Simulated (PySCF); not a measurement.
# SnH2 (SMILES [H][Sn][H]) at M06-2X/STO-3G

Aim: the vertical singlet–triplet gap of SnH2 at M06-2X/STO-3G, from 2 runs. Input form: a Python script.

Program for the calculation: PySCF 2.14.0.

10 further runs of the same task are left out: 1 that didn't finish, 9 set aside as unsound or not needed.

## (1) Starting point

The species is SnH2 (3 atoms), meant as a singlet with charge 0. As SMILES, `[H][Sn][H]`. The shape comes from GFN2-xTB, which is rough for such elements, and wasn't checked as a minimum.

Bond lengths: Sn1–H2 1.800 Å, Sn1–H3 1.800 Å. Angles: H2–Sn1–H3 87.0°.

## (2) A single-point energy at M06-2X/STO-3G

calc.py

```python
# SnH2
from pyscf import gto, dft

system = gto.M(
    atom=[
    ('Sn', (0.005160, -0.008860, -0.870070)),
    ('H', (1.236480, -0.017770, 0.442810)),
    ('H', (-1.241640, 0.026630, 0.427260)),
],
    max_memory=1860,
    spin=0,
    basis='sto-3g',
    verbose=4,
)

mf = dft.RKS(system)
mf.xc = 'm06-2x'
mf.conv_tol = 1e-10
mf.grids.level = 5
mf.kernel()
if not mf.converged:
    mf = mf.newton().run(mf.mo_coeff, mf.mo_occ)

e_tot = mf.e_tot
print('E = %.10f Eh' % e_tot)
```

On the command line:

```bash
$ OMP_NUM_THREADS=1 python calc.py
```

Standard output:

```text
PySCF version 2.14.0

[INPUT] num. atoms = 3
[INPUT] num. electrons = 52
[INPUT] charge = 0
[INPUT] spin (= nelec alpha-beta = 2S) = 0
[INPUT] symmetry False subgroup None
[INPUT] Mole.unit = angstrom
[INPUT] Symbol           X                Y                Z      unit          X                Y                Z       unit  Magmom
[INPUT]  1 Sn     0.005160000000  -0.008860000000  -0.870070000000 AA    0.009750986803  -0.016742973464  -1.644194009200 Bohr   0.0
[INPUT]  2 H      1.236480000000  -0.017770000000   0.442810000000 AA    2.336608558502  -0.033580433234   0.836789625219 Bohr   0.0
[INPUT]  3 H     -1.241640000000   0.026630000000   0.427260000000 AA   -2.346359545305   0.050323406697   0.807404383982 Bohr   0.0

nuclear repulsion = 29.6151460569868
number of shells = 13
number of NR pGTOs = 87
number of NR cGTOs = 29
basis = sto-3g
ecp = {}

******** <class 'pyscf.dft.rks.RKS'> ********
method = RKS
initial guess = minao
damping factor = 0
level_shift factor = 0
DIIS = <class 'pyscf.scf.diis.CDIIS'>
diis_start_cycle = 1
diis_space = 8
diis_damp = 0
SCF conv_tol = 1e-10
SCF conv_tol_grad = None
SCF max_cycles = 50
direct_scf = True
direct_scf_tol = 1e-13
XC library pyscf.dft.libxc version 7.0.0
    S. Lehtola, C. Steigemann, M. J.T. Oliveira, and M. A.L. Marques.,  SoftwareX 7, 1–5 (2018)
XC functionals = m06-2x
    Y. Zhao and D. G. Truhlar.,  Theor. Chem. Acc. 120, 215 (2008)
    Y. Zhao and D. G. Truhlar.,  Theor. Chem. Acc. 120, 215 (2008)
radial grids:
    Treutler-Ahlrichs [JCP 102, 346 (1995); DOI:10.1063/1.469408] (M4) radial grids

becke partition: Becke, JCP 88, 2547 (1988); DOI:10.1063/1.454033
pruning grids: <function nwchem_prune>
grids dens level: 5
symmetrized grids: False
atomic radii adjust function: <function treutler_atomic_radii_adjust>
small_rho_cutoff = 0
Set gradient conv threshold to 1e-05
Initial guess from minao.
tot grids = 94088
init E= -5949.78741575795
  HOMO = -0.508958656215435  LUMO = -0.393708059998987  gap/eV = 3.13613
cycle= 1 E= -5966.58714696489  delta_E= -16.8  |g|= 0.292  |ddm|= 1.96
  HOMO = -0.123839090093126  LUMO = 0.0772166884809291  gap/eV = 5.47101
cycle= 2 E= -5966.61510994574  delta_E= -0.028  |g|= 0.0815  |ddm|= 0.707
  HOMO = -0.152109240126404  LUMO = 0.0469968269087277  gap/eV = 5.41795
cycle= 3 E= -5966.61924667836  delta_E= -0.00414  |g|= 0.0136  |ddm|= 0.246
  HOMO = -0.149158627161453  LUMO = 0.0499704430274992  gap/eV = 5.41858
cycle= 4 E= -5966.61935447608  delta_E= -0.000108  |g|= 0.000608  |ddm|= 0.0311
  HOMO = -0.14916341576619  LUMO = 0.0498958506921781  gap/eV = 5.41668
cycle= 5 E= -5966.6193547632  delta_E= -2.87e-07  |g|= 6.31e-05  |ddm|= 0.00197
  HOMO = -0.149165205189582  LUMO = 0.0498975075456338  gap/eV = 5.41677
cycle= 6 E= -5966.61935476725  delta_E= -4.05e-09  |g|= 9.46e-06  |ddm|= 0.000207
  HOMO = -0.149165930174736  LUMO = 0.0498974097788352  gap/eV = 5.41679
cycle= 7 E= -5966.61935476736  delta_E= -1.07e-10  |g|= 4.35e-07  |ddm|= 3.49e-05
  HOMO = -0.149165828178417  LUMO = 0.0498973857142548  gap/eV = 5.41679
cycle= 8 E= -5966.61935476735  delta_E= 1.09e-11  |g|= 1.09e-07  |ddm|= 1.55e-06
  HOMO = -0.149165824640268  LUMO = 0.0498973845762775  gap/eV = 5.41679
Extra cycle  E= -5966.61935476734  delta_E= 1.82e-12  |g|= 3.76e-08  |ddm|= 4.24e-07
converged SCF energy = -5966.61935476734
E = -5966.6193547673 Eh
```

It took 1.6 s on 1 thread of AMD EPYC 9R45 (Zen 5), shared host; peak memory 0.22 GiB.

## (3) The triplet

start.xyz

```xyz
3
H2Sn
Sn     0.005160    -0.008860    -0.870070
H      1.236480    -0.017770     0.442810
H     -1.241640     0.026630     0.427260
```

job.py

```python
from pyscf import gto, dft

mol = gto.M(
    atom='start.xyz',
    spin=2,
    verbose=3,
    charge=0,
    max_memory=1860,
    basis='sto-3g',
)

mf = dft.UKS(mol)
mf.xc = 'm06-2x'
mf.conv_tol = 1e-10
mf.grids.level = 5
mf.kernel()
if not mf.converged:
    mf = mf.newton().run(mf.mo_coeff, mf.mo_occ)

e_tot = mf.e_tot
print('Final energy', e_tot)
```

On the command line:

```bash
$ OMP_NUM_THREADS=1 python job.py
```

Standard output:

```text
WARN: HOMO -0.393708059998988 >= LUMO -0.508958656215426

converged SCF energy = -5966.58141074429  <S^2> = 2.0027905  2S+1 = 3.0018598
Final energy -5966.581410744293
```

Wall time 2.7 s (1 thread of AMD EPYC 9R45 (Zen 5), shared host); peak memory 0.23 GiB.

## (4) Outcome

Level: M06-2X/STO-3G.

```
                                        quantity           value
                           singlet: total energy  -5966.61935 Eh
                          singlet: dipole moment          0.04 D
                            singlet: HOMO energy        -4.06 eV
                            singlet: LUMO energy         1.36 eV
                          singlet: HOMO–LUMO gap         5.42 eV
                           triplet: total energy  -5966.58141 Eh
                          triplet: dipole moment          1.83 D
     triplet: HOMO energy (highest over α and β)        -2.77 eV
      triplet: LUMO energy (lowest over α and β)        -0.88 eV
                                   triplet: ⟨S²⟩           2.003
vertical energy of the triplet above the singlet        1.033 eV
```

**Reading.** At this shape the triplet lies 1.03 eV (24 kcal/mol) above the singlet. In a minimal basis such a difference can be off by several eV, whatever the method. Mulliken charges (singlet) run from -0.19 on H2 to +0.38 on Sn1; they depend strongly on the basis. Relativity is left out (singlet) although the molecule holds a heavy atom. Mulliken charges (triplet) run from -0.14 on H2 to +0.27 on Sn1; they depend strongly on the basis. Relativity is left out (triplet) although the molecule holds a heavy atom.
